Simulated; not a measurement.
# CdTe: energy over the lattice constants a and c

Aim: map the energy of CdTe (P6_3mc, No. 186; 4 atoms in the cell) over two coordinates, and find its wells, ridges and stiffness.

Computed with an electronic-structure code (DFT PBEsol, scalar-relativistic, plane waves, PAW, unless a step's input says otherwise).

1 further run of the same task is left out (set aside as unsound or not needed).

## 1. The starting structure

Symmetry: P6_3mc, No. 186, hexagonal system. The conventional cell has a = 4.633 Å, b = 4.633 Å, c = 7.602 Å, α = 90.00°, β = 90.00°, γ = 120.00°. Cd (site symmetry 3m) is surrounded by 4 Te at 2.84 to 2.85 Å. Te (site symmetry 3m) is surrounded by 4 Cd at 2.84 to 2.85 Å.

Structure file:

```xyz
4
Lattice="4.6333 0.0000 0.0000 -2.3166 4.0125 0.0000 0.0000 0.0000 7.6024" Properties=species:S:1:pos:R:3 pbc="T T T"
Cd    0.0000    2.6750    0.0028
Cd    2.3166    1.3375    3.8040
Te    0.0000    2.6750    2.8481
Te    2.3166    1.3375    6.6494
```

The structure comes from the Materials Project (structure only).

## 2. Quick check of gap, pressure and forces

input.yaml reads:

```yaml
crystal:
  lattice:
    - [4.6332671542, 0.0, 0.0]
    - [-2.3166335771, 4.012527058, 0.0]
    - [0.0, 0.0, 7.60243218]
  atoms:
    - { symbol: Cd, position: [0.33333333, 0.66666667, 0.00036456] }
    - { symbol: Cd, position: [0.66666667, 0.33333333, 0.50036456] }
    - { symbol: Te, position: [0.33333333, 0.66666667, 0.37463544] }
    - { symbol: Te, position: [0.66666667, 0.33333333, 0.87463544] }
basis:
  ecutwfc: 420
kpoints:
  mp_grid: { grid: [6, 6, 4] }
hamiltonian:
  xc: pbesol
  pseudopotentials: { kind: paw, paw: { folder: soft_1 } }
scf:
  occupations: { method: gaussian, width: 0.1 }
output:
  forces: true
  stress: true
  eigenvalues: true
```

On the command line:

```console
dft run input.yaml --threads 1 --pin off --max-ram 2048MiB --backend cpu --events-out ev --progress --plain --runs-dir out
```

The log of the run, cut to the lines that bear on the results:

```text
[...]
SCF converged after 8 iterations
Free energy (F): -30172.958986 eV
[...]
E sigma→0 (E₀):  -30172.958986 eV
Entropy (-TS):   -0.000000 eV (-0.000 meV/atom)
Fermi energy:    7.109343 eV
[...]
--- Forces (eV/Å), atoms counted from 1 ---
  atom   1  Cd     0.00000000    -0.00000000    -0.00454429
  atom   2  Cd    -0.00000000     0.00000000    -0.00454429
  atom   3  Te     0.00000000    -0.00000000     0.00454023
  atom   4  Te    -0.00000000     0.00000000     0.00454023
[...]
--- Stress (GPa, compression-positive) ---
       -1.233893       0.000000      -0.000000
       -0.000000      -1.233893       0.000000
       -0.000000       0.000000      -1.293510
  P = ⅓ Tr σ = -1.2538 GPa (-12.538 kbar)
--- Band table (eV; the first three rows and the last of 21) ---
[...]
```

Wall time 22 s (1 thread of Arm Neoverse N1, shared host); peak memory 0.38 GiB.

From the probe: pressure -1.3 GPa, largest force 0.00 eV/Å, gap on this mesh 0.58 eV. By this gap the next run takes a mesh of 9×9×6 and a smearing of 0.02 eV.

## 3. Relaxing cell and atoms

Changes to input.yaml since step 2:

```diff
@@ -13,3 +13,3 @@
 kpoints:
-  mp_grid: { grid: [6, 6, 4] }
+  mp_grid: { grid: [9, 9, 6] }
 hamiltonian:
@@ -18,3 +18,3 @@
 scf:
-  occupations: { method: gaussian, width: 0.1 }
+  occupations: { method: gaussian, width: 0.02 }
 output:
@@ -23 +23,10 @@
   eigenvalues: true
+  write_density: true
+  write_potential: true
+  elf: true
+  volumetric_format: npy
+relax:
+  adjacent_minimum: "off"
+  f_tol: 0.005
+  max_steps: 80
+  cell: { stress_tol: 0.05 }
```

On the command line:

```console
dft run input.yaml --threads 1 --pin off --max-ram 2048MiB --backend cpu --events-out ev --progress --plain --runs-dir out
```

The log of the run:

```text
Warning: <dir> the record states the generating functional pbe (its physics header spells it `PBE`), which answers neither for hamiltonian.xc's functional nor for the pbesol family's — results may be inconsistent (PPs are generated against a specific XC)
Warning: <dir> the record states the generating functional pbe (its physics header spells it `PBE`), which answers neither for hamiltonian.xc's functional nor for the pbesol family's — results may be inconsistent (PPs are generated against a specific XC)
Warning: RAYON_NUM_THREADS=1 ignored (pool sized by the plan → 1); use --threads N
Engine: dft, aarch64-unknown-linux-gnu
Pseudopotentials: kind: paw
Pseudopotential: Cd, paw, valence charge 20, recommended cutoff 420 eV (normal), <dir>
Pseudopotential: Te, paw, valence charge 16, recommended cutoff 420 eV (normal), <dir>
Functional definition: PBEsol
  exchange = pbesol_x
  correlation = pbesol_c
Crystal: 4 atoms, lattice volume = 141.338 Å³
Basis set: ecut = 420 eV, 2779 PW (Γ), exchange–correlation on 64×64×108 points (8 copies of the dense FFT grid, shifted against one another)
Bands: 44, of which v1, the nominal top of the filled ones, is band 36 counted from 1 (35 counted from 0)
Symmetry: 12 space group operations
Space group: P63mc (ITA 186), of the structure as read, at distance tolerance 5.2e-5 Å
k-points: 48 of 486 (time reversal used)
Non-local potential: Cd, projectors of the file, l = 0: 3, l = 1: 2, l = 2: 2, l = 3: 1
Non-local potential: Te, projectors of the file, l = 0: 2, l = 1: 2, l = 2: 2, l = 3: 1
PAW form: soft (Blöchl's): semilocal exchange-correlation on the pseudo side does not see the compensation charge
PAW frozen core: Cd, regenerated for the run's functional, and the local potential with it (the file was generated under x = pbe(κ = 0.804, μ = 0.2195149727645171), c = pbe(β = 0.06672455060314922))
PAW frozen core: Te, regenerated for the run's functional, and the local potential with it (the file was generated under x = pbe(κ = 0.804, μ = 0.2195149727645171), c = pbe(β = 0.06672455060314922))
PAW one-centre angular grid: Cd, 590 points (default); XC on 64 Gauss nodes
PAW one-centre angular grid: Te, 590 points (default); XC on 64 Gauss nodes
Initial density: superposition of atomic densities (chi_scale 0.1, normalization cell, long waves kept (reshape's long-wave potential 0.00 eV rms))
Initial wavefunctions: pseudopotential atomic-orbital guess
Functional: x = pbesol(κ = 0.804, μ = 0.12345679012345678), c = pbesol(β = 0.046)
SCF iter   1: F=—  HF=-30173.048023 eV  |F-HF|=—  |Δ(HF+E_count)|=         —  Δρ=1.98e-2  dr2=3.93e-1  ethr=3.10e-3  ⟨swp⟩=8.7  Hψ=9147  notcnv=0
preconditioner: auto → Resta (q_TF=auto, 2.438 Å⁻¹)  ε∞=3.7  [insulator: Δε(μ)=0.510 eV  Ē_g=11.321 eV  σ=0.020 eV  W_gap=1.00  n_scr=34 (ndim 8)  ℏωp=18.7 eV  f_vac=0.166  D(μ)=0.00/eV (n_scr^D=0)  ε∞_Penn≈3.7]
SCF iter   2: F=—  HF=-30172.965288 eV  |F-HF|=—  |Δ(HF+E_count)|=   8.27e-2  Δρ=9.62e-3  dr2=9.89e-2  ethr=5.46e-4  ⟨swp⟩=3.2  Hψ=4497  notcnv=0  defer=128
SCF iter   3: F=—  HF=-30172.965195 eV  |F-HF|=—  |Δ(HF+E_count)|=   9.39e-5  Δρ=3.50e-3  dr2=1.42e-2  ethr=1.37e-4  ⟨swp⟩=3.0  Hψ=3586  notcnv=0  defer=128
SCF iter   4: F=—  HF=-30172.964623 eV  |F-HF|=—  |Δ(HF+E_count)|=   5.72e-4  Δρ=6.05e-4  dr2=7.50e-4  ethr=1.97e-5  ⟨swp⟩=2.0  Hψ=3090  notcnv=0  defer=128
SCF iter   5: F=—  HF=-30172.965046 eV  |F-HF|=—  |Δ(HF+E_count)|=   4.23e-4  Δρ=2.51e-4  dr2=1.61e-4  ethr=1.04e-6  ⟨swp⟩=2.0  Hψ=2819  notcnv=0  defer=128
SCF iter   6: F=—  HF=-30172.965286 eV  |F-HF|=—  |Δ(HF+E_count)|=   2.40e-4  Δρ=6.16e-5  dr2=9.36e-6  ethr=2.24e-7  ⟨swp⟩=2.0  Hψ=2906  notcnv=0  defer=128
SCF iter   7: F=—  HF=-30172.965333 eV  |F-HF|=—  |Δ(HF+E_count)|=   4.62e-5  Δρ=1.60e-5  dr2=4.77e-7  ethr=1.30e-8  ⟨swp⟩=2.0  Hψ=2849  notcnv=0  defer=128
SCF iter   8: F=-30172.965334 eV  HF=-30172.965334 eV  |F-HF|=6.36e-8  |Δ(HF+E_count)|=   1.81e-6  Δρ=3.35e-6  dr2=2.30e-8  ethr=1.39e-10  ⟨swp⟩=17.6  Hψ=16664  notcnv=0
SCF 1 converged in 8 iterations: F = -30172.965334 eV  dr2 = 2.30e-8
relax step   1: F+E_penalty+E_count = -30172.96533439 eV  Δ(F+E_penalty+E_count) = +0.000e0 eV  max|allowed force component| = 6.599e-3 eV/Å  Δτ_max = 0.0000 Å  P = -1.260 GPa  Ω = 141.338 Å³  (8 SCF iters, dr2 threshold 1.00e-7 eV, accepted)
Crystal: 4 atoms, lattice volume = 134.375 Å³
Basis set: ecut = 420 eV, 2647 PW (Γ), exchange–correlation on 64×64×108 points (8 copies of the dense FFT grid, shifted against one another)
Initial density: handed on by an earlier stage of this run
Initial wavefunctions: those handed on with the density
iter 1 solved again at ethr=1.46e-6 eV; its pass at ethr=3.10e-3 eV (dr2=1.05e-3 eV) is discarded
SCF iter   1: F=—  HF=-30172.979658 eV  |F-HF|=—  |Δ(HF+E_count)|=         —  Δρ=1.14e-3  dr2=1.34e-3  ethr=1.46e-6  ⟨swp⟩=3.1  Hψ=12952  notcnv=0
preconditioner: auto → Resta (q_TF=auto, 2.459 Å⁻¹)  ε∞=3.9  [insulator: Δε(μ)=0.735 eV  Ē_g=11.369 eV  σ=0.020 eV  W_gap=1.00  n_scr=34 (ndim 8)  ℏωp=19.2 eV  f_vac=0.171  D(μ)=0.00/eV (n_scr^D=0)  ε∞_Penn≈3.9]
SCF iter   2: F=—  HF=-30172.979631 eV  |F-HF|=—  |Δ(HF+E_count)|=   2.71e-5  Δρ=5.53e-4  dr2=4.33e-4  ethr=1.46e-6  ⟨swp⟩=2.0  Hψ=2521  notcnv=0
SCF iter   3: F=—  HF=-30172.979663 eV  |F-HF|=—  |Δ(HF+E_count)|=   3.29e-5  Δρ=2.03e-4  dr2=6.34e-5  ethr=6.01e-7  ⟨swp⟩=1.8  Hψ=2682  notcnv=0
SCF iter   4: F=—  HF=-30172.979672 eV  |F-HF|=—  |Δ(HF+E_count)|=   8.71e-6  Δρ=6.35e-5  dr2=9.95e-6  ethr=8.80e-8  ⟨swp⟩=2.0  Hψ=3708  notcnv=0
SCF iter   5: F=—  HF=-30172.979682 eV  |F-HF|=—  |Δ(HF+E_count)|=   9.90e-6  Δρ=1.58e-5  dr2=6.38e-7  ethr=1.38e-8  ⟨swp⟩=2.0  Hψ=2946  notcnv=0
SCF iter   6: F=-30172.979684 eV  HF=-30172.979683 eV  |F-HF|=1.58e-7  |Δ(HF+E_count)|=   1.34e-6  Δρ=5.29e-6  dr2=5.53e-8  ethr=5.56e-10  ⟨swp⟩=12.2  Hψ=15678  notcnv=0
SCF 2 converged in 6 iterations: F = -30172.979684 eV  dr2 = 5.53e-8
relax step   2: F+E_penalty+E_count = -30172.97968359 eV  Δ(F+E_penalty+E_count) = -1.435e-2 eV  max|allowed force component| = 6.264e-3 eV/Å  Δτ_max = 0.0015 Å  P = +0.745 GPa  Ω = 134.375 Å³  energy of the carried Pulay correction = +9.930e-4 eV  (6 SCF iters, dr2 threshold 4.00e-7 eV, accepted)
Crystal: 4 atoms, lattice volume = 136.879 Å³
Basis set: ecut = 420 eV, 2707 PW (Γ), exchange–correlation on 64×64×108 points (8 copies of the dense FFT grid, shifted against one another)
iter 1 solved again at ethr=5.28e-7 eV; its pass at ethr=3.10e-3 eV (dr2=3.80e-4 eV) is discarded
SCF iter   1: F=—  HF=-30172.984654 eV  |F-HF|=—  |Δ(HF+E_count)|=         —  Δρ=4.30e-4  dr2=1.96e-4  ethr=5.28e-7  ⟨swp⟩=3.2  Hψ=11322  notcnv=0
preconditioner: auto → Resta (q_TF=auto, 2.451 Å⁻¹)  ε∞=3.8  [insulator: Δε(μ)=0.685 eV  Ē_g=11.300 eV  σ=0.020 eV  W_gap=1.00  n_scr=34 (ndim 8)  ℏωp=19.0 eV  f_vac=0.184  D(μ)=0.00/eV (n_scr^D=0)  ε∞_Penn≈3.8]
SCF iter   2: F=—  HF=-30172.984672 eV  |F-HF|=—  |Δ(HF+E_count)|=   1.82e-5  Δρ=2.07e-4  dr2=6.16e-5  ethr=2.72e-7  ⟨swp⟩=2.1  Hψ=2605  notcnv=0
SCF iter   3: F=—  HF=-30172.984678 eV  |F-HF|=—  |Δ(HF+E_count)|=   5.32e-6  Δρ=7.26e-5  dr2=8.96e-6  ethr=8.56e-8  ⟨swp⟩=1.1  Hψ=2116  notcnv=0
SCF iter   4: F=—  HF=-30172.984679 eV  |F-HF|=—  |Δ(HF+E_count)|=   1.57e-6  Δρ=2.40e-5  dr2=1.36e-6  ethr=1.24e-8  ⟨swp⟩=2.0  Hψ=3744  notcnv=0
SCF iter   5: F=-30172.984681 eV  HF=-30172.984681 eV  |F-HF|=1.81e-7  |Δ(HF+E_count)|=   1.38e-6  Δρ=5.86e-6  dr2=8.79e-8  ethr=5.56e-10  ⟨swp⟩=11.7  Hψ=15387  notcnv=0
SCF 3 converged in 5 iterations: F = -30172.984681 eV  dr2 = 8.79e-8
relax step   3: F+E_penalty+E_count = -30172.98468076 eV  Δ(F+E_penalty+E_count) = -4.997e-3 eV  max|allowed force component| = 8.993e-5 eV/Å  Δτ_max = 0.0009 Å  P = -0.046 GPa  Ω = 136.879 Å³  energy of the carried Pulay correction = +6.262e-4 eV  (5 SCF iters, dr2 threshold 4.00e-7 eV, accepted)
Initial wavefunctions: pseudopotential atomic-orbital guess (no wavefunctions were taken with the density)
iter 1 solved again at ethr=1.04e-6 eV; its pass at ethr=3.10e-3 eV (dr2=7.51e-4 eV) is discarded
SCF iter   1: F=—  HF=-30172.983996 eV  |F-HF|=—  |Δ(HF+E_count)|=         —  Δρ=3.83e-5  dr2=4.76e-7  ethr=1.04e-6  ⟨swp⟩=3.5  Hψ=15004  notcnv=0
eigensolver tolerance schedule: the retry pair's looser diagonalisation over-reported the residual by 1578.34 of it (diagonalisation noise at 1.13 of the residual, at the tolerance the schedule requests for it); recorded, not acted on — ethr = c·dr2/N_el stays at c = 1.0e-1
preconditioner: auto → Resta (q_TF=auto, 2.451 Å⁻¹)  ε∞=3.8  [insulator: Δε(μ)=0.683 eV  Ē_g=11.297 eV  σ=0.020 eV  W_gap=1.00  n_scr=34 (ndim 8)  ℏωp=19.0 eV  f_vac=0.182  D(μ)=0.00/eV (n_scr^D=0)  ε∞_Penn≈3.8]
SCF iter   2: F=—  HF=-30172.984038 eV  |F-HF|=—  |Δ(HF+E_count)|=   4.23e-5  Δρ=1.76e-5  dr2=1.46e-7  ethr=6.61e-10  ⟨swp⟩=2.0  Hψ=3842  notcnv=0
SCF iter   3: F=—  HF=-30172.984038 eV  |F-HF|=—  |Δ(HF+E_count)|=   1.73e-7  Δρ=5.78e-6  dr2=2.79e-8  ethr=2.02e-10  ⟨swp⟩=2.6  Hψ=2932  notcnv=0
SCF iter   4: F=—  HF=-30172.984038 eV  |F-HF|=—  |Δ(HF+E_count)|=   5.04e-8  Δρ=1.17e-6  dr2=4.47e-9  ethr=3.87e-11  ⟨swp⟩=2.0  Hψ=2976  notcnv=0
SCF iter   5: F=—  HF=-30172.984038 eV  |F-HF|=—  |Δ(HF+E_count)|=   1.17e-8  Δρ=3.75e-7  dr2=3.52e-10  ethr=6.21e-12  ⟨swp⟩=2.0  Hψ=2966  notcnv=0
SCF iter   6: F=-30172.984038 eV  HF=-30172.984038 eV  |F-HF|=1.82e-11  |Δ(HF+E_count)|=  7.49e-10  Δρ=8.69e-8  dr2=9.24e-12  ethr=1.00e-12  ⟨swp⟩=6.0  Hψ=11776  notcnv=0
SCF 4 converged in 6 iterations: F = -30172.984038 eV  dr2 = 9.24e-12
relax step   4: F+E_penalty+E_count = -30172.98403828 eV  Δ(F+E_penalty+E_count) = +6.425e-4 eV  max|allowed force component| = 8.179e-5 eV/Å  Δτ_max = 0.0000 Å  P = -0.046 GPa  Ω = 136.879 Å³  stress off target by 4.63e-2 GPa  SCF on the basis re-selected at this cell (its energy is not comparable with the rows above)  (6 SCF iters)
basis re-selected at this cell: Δ(F+E_penalty+E_count) = +6.425e-4 eV, ΔP = +0.000 GPa vs the last step (what re-selecting the basis moved, of the pressure what is left beyond the Pulay correction that the steps carried, after the strain that the cell walked since its last selection, with what the two solves' SCF thresholds leave and, on support functions, any second-order correction that the steps lacked; it is no measure of the basis error at this ecutwfc). This SCF's stress stands 4.63e-2 GPa from its target on what of the cell is left free (relax.cell.stress_tol is 5.00e-2 GPa) and its largest allowed force component is 8.18e-5 eV/Å (relax.f_tol is 5.00e-3 eV/Å): within both
SCF converged after 6 iterations
Free energy (F): -30172.984038 eV
Harris-Foulkes:  -30172.984038 eV  (|F-HF|=1.82e-11)
Internal energy: -30172.984038 eV  (E = F + TS)
E sigma→0 (E₀):  -30172.984038 eV
Fermi energy:    7.591990 eV
--- Per-component energies (eV) ---
  E_band       = -1592.413537
  E_kinetic    = 1226.443416
  E_local      = -11672.014298  (includes V_loc(G=0)·N_el)
  E_nonlocal   = 383.719815
  E_hartree    = 5487.267041
  E_xc         = -553.131485
  E_vxc        = -594.133678  (∫ρ·V_xc dr)
  E_paw        = -17249.308365  (= ΣΔE_a)
  E_vpaw       = -1910.963712  (= ΣTr[D̂ρ^β])
  E_aug_tail   = 0.000743  (compensation charges beyond the density's cutoff)
  E_ewald      = -7797.394450
  E_core_change = 1.433544  (= ΣΔE_core)
  E_smearing   = -0.000000  (= −TS)
  E_closure    = 0.000000  (closes the sum)
  Σ components = -30172.984038   (vs F -30172.984038, Δ=0.00e0)
--- Forces (eV/Å), atoms counted from 1 ---
  atom   1  Cd    -0.00000000     0.00000000     0.00008182
  atom   2  Cd    -0.00000000    -0.00000000     0.00008182
  atom   3  Te     0.00000000     0.00000000    -0.00008176
  atom   4  Te     0.00000000    -0.00000000    -0.00008176
  max |Σ_I F_I| component: 1.26e-7 eV/Å
--- Stress (GPa, compression-positive) ---
       -0.045469       0.000000      -0.000000
        0.000000      -0.045469       0.000000
       -0.000000       0.000000      -0.046332
  P = ⅓ Tr σ = -0.0458 GPa (-0.458 kbar)
--- Band table (eV; the first three rows and the last of 48) ---
  k-point 0: bands = ["-94.7465", "-94.7465", "-55.8339", "-55.8339", "-55.8339", "-55.8339", "-55.8336", "-55.8335", "-28.7333", "-28.7332", "-28.7314", "-28.7314", "-28.7313", "-28.7313", "-28.7237", "-28.7237", "-28.7234", "-28.7234", "-3.9550", "-3.5519", "-0.9934", "-0.9875", "-0.9875", "-0.9403", "-0.9403", "-0.7527", "-0.7527", "-0.7198", "-0.7198", "-0.3948", "2.7962", "6.4541", "6.4541", "7.1777", "7.2505", "7.2505", "7.9330", "8.8091", "11.7487", "11.7487", "11.9672", "12.9354", "12.9354", "14.4355"]
  k-point 1: bands = ["-94.7465", "-94.7465", "-55.8339", "-55.8339", "-55.8339", "-55.8339", "-55.8336", "-55.8335", "-28.7333", "-28.7332", "-28.7314", "-28.7314", "-28.7313", "-28.7313", "-28.7237", "-28.7237", "-28.7234", "-28.7234", "-3.9274", "-3.5775", "-0.9850", "-0.9850", "-0.9762", "-0.9442", "-0.9442", "-0.7499", "-0.7499", "-0.7215", "-0.7215", "-0.4761", "3.0270", "6.4451", "6.5011", "6.5011", "7.1892", "7.1892", "8.5741", "8.8660", "11.7998", "11.7998", "11.8043", "12.8063", "12.8063", "14.3004"]
  k-point 2: bands = ["-94.7465", "-94.7465", "-55.8339", "-55.8339", "-55.8339", "-55.8339", "-55.8336", "-55.8336", "-28.7332", "-28.7332", "-28.7314", "-28.7314", "-28.7313", "-28.7313", "-28.7237", "-28.7237", "-28.7235", "-28.7235", "-3.8521", "-3.6491", "-0.9777", "-0.9777", "-0.9542", "-0.9542", "-0.9191", "-0.7428", "-0.7428", "-0.7264", "-0.7264", "-0.6486", "3.6344", "5.4396", "6.6334", "6.6334", "7.0288", "7.0288", "9.0223", "9.1508", "11.7969", "11.9537", "11.9537", "12.5141", "12.5141", "13.3902"]
  k-point 47: bands = ["-94.7465", "-94.7465", "-55.8340", "-55.8340", "-55.8340", "-55.8340", "-55.8336", "-55.8336", "-28.7329", "-28.7329", "-28.7314", "-28.7314", "-28.7313", "-28.7313", "-28.7235", "-28.7235", "-28.7234", "-28.7234", "-3.4538", "-3.4538", "-0.8904", "-0.8904", "-0.8859", "-0.8859", "-0.7538", "-0.7538", "-0.7500", "-0.7500", "-0.2454", "-0.2454", "2.9552", "2.9552", "4.7570", "4.7570", "6.0792", "6.0792", "10.0836", "10.0836", "12.1964", "12.1964", "12.8090", "12.8090", "14.5959", "14.5959"]
--- Relaxed structure (3 steps of the walk, 3 accepted, 1 SCFs on fresh bases) ---
  F+E_penalty+E_count = -30172.98403828 eV   max|allowed force component| = 8.179e-5 eV/Å   (the final SCF, on the basis selected at the relaxed cell)
  cell:  # Å, volume = 136.8788 Å³
    - [4.584728903443057, 8.981380588117086e-19, 1.8354315361391674e-18]
    - [-2.2923644517215287, 3.9704916998464603, -9.177157680695837e-19]
    - [3.0116423919095306e-18, -1.4991294798288467e-33, 7.519316717178005]
  atoms:
    - { symbol: Cd, position: [0.33333333333333326, 0.6666666666666665, 0.0002829619578661243] }
    - { symbol: Cd, position: [0.6666666666666665, 0.33333333333333326, 0.5002829619578661] }
    - { symbol: Te, position: [0.33333333333333326, 0.6666666666666665, 0.37471703804213385] }
    - { symbol: Te, position: [0.6666666666666665, 0.33333333333333326, 0.874717038042134] }
```

Wall time 4.2 min (1 thread of Arm Neoverse N1, shared host); peak memory 0.51 GiB.

Relaxation path:

| step | energy from step 1 (eV/cell) | largest force component (eV/Å) | pressure (GPa) | volume (Å³) |
| --- | --- | --- | --- | --- |
| 1 | 0.0000 | 0.0066 | -1.26 | 141.34 |
| 2 | -0.0144 | 0.0063 | 0.74 | 134.37 |
| 3 | -0.0193 | 0.0001 | -0.05 | 136.88 |
| 4 | -0.0187 | 0.0001 | -0.05 | 136.88 |

Step 1 is the start. Step 4 repeats the geometry before it on a plane-wave basis chosen anew for that cell, so its energy need not be comparable with the rows above.

|  | before | after | change |
| --- | --- | --- | --- |
| a (Å) | 4.633 | 4.585 | -1.0 % |
| b (Å) | 4.633 | 4.585 | -1.0 % |
| c (Å) | 7.602 | 7.519 | -1.1 % |
| volume (Å³/atom) | 35.33 | 34.22 | -3.2 % |
| shortest distance (Å) | 2.841 | 2.810 | -1.1 % |
| space group (0.01 Å) | P6_3mc | P6_3mc | same |

Forces and stress were held to the start's 12 operations: a distortion of lower symmetry was not tested.

Density in a lattice plane of the grid's cell (edges 4.58 and 7.52 Å, at 0.333 of the third edge), which holds Cd and Te.

Values in e/Å³, 12 rows by 8 columns:
```
 0.18  0.11  0.12  0.27  1.26  9.64  6.22  0.61
 0.14  0.05  0.07  0.23  1.26  9.83  6.36  0.57
 0.07  0.02  0.03  0.10  0.36  0.75  0.62  0.24
 0.04  0.02  0.02  0.06  0.17  0.33  0.29  0.12
 0.06  0.04  0.04  0.10  0.68  4.43  2.98  0.30
 0.14  0.11  0.12  0.20  2.75 21.27 14.04  0.78
 0.18  0.21  0.21  0.19  0.68  4.33  2.92  0.33
 0.14  0.20  0.18  0.12  0.12  0.18  0.16  0.11
 0.07  0.10  0.09  0.06  0.03  0.03  0.03  0.04
 0.04  0.05  0.05  0.03  0.02  0.02  0.02  0.03
 0.06  0.08  0.08  0.06  0.08  0.11  0.10  0.07
 0.14  0.14  0.14  0.16  0.35  0.61  0.54  0.26
```
Columns run along the first of these edges and rows up along the second, over one cell in 8 and 12 even steps from the bottom left corner. Atoms in the plane (fractional): Cd at (0.67, 0.50), Te at (0.67, 0.87).

ELF in the same plane.

Ten even steps from '0' (0.02) to '9' (0.94):
```
42112565312356
52113663100146
52113663100146
51002565312356
31001466655665
10000245666553
00000112222221
10000112233211
12222113476421
24554223699521
46665312476322
56666422333212
56666521122113
56665421111113
34554210000001
12222100000000
01111000000000
11111112333321
11111245666653
21111366555565
```
Columns run along the first of these edges and rows up along the second, over one cell in 14 and 20 even steps from the bottom left corner. Atoms in the plane (fractional): Cd at (0.67, 0.50), Te at (0.67, 0.87).

Both are smooth fields of the valence electrons: close to the nuclei they are not physical.

Outside the cores ELF peaks at 0.67 beside Te, off the lines to its neighbours, 1.3 Å from Te; 0.67 on the Te–Cd line, 1.3 Å from Te.

[end of part 1 of 3]
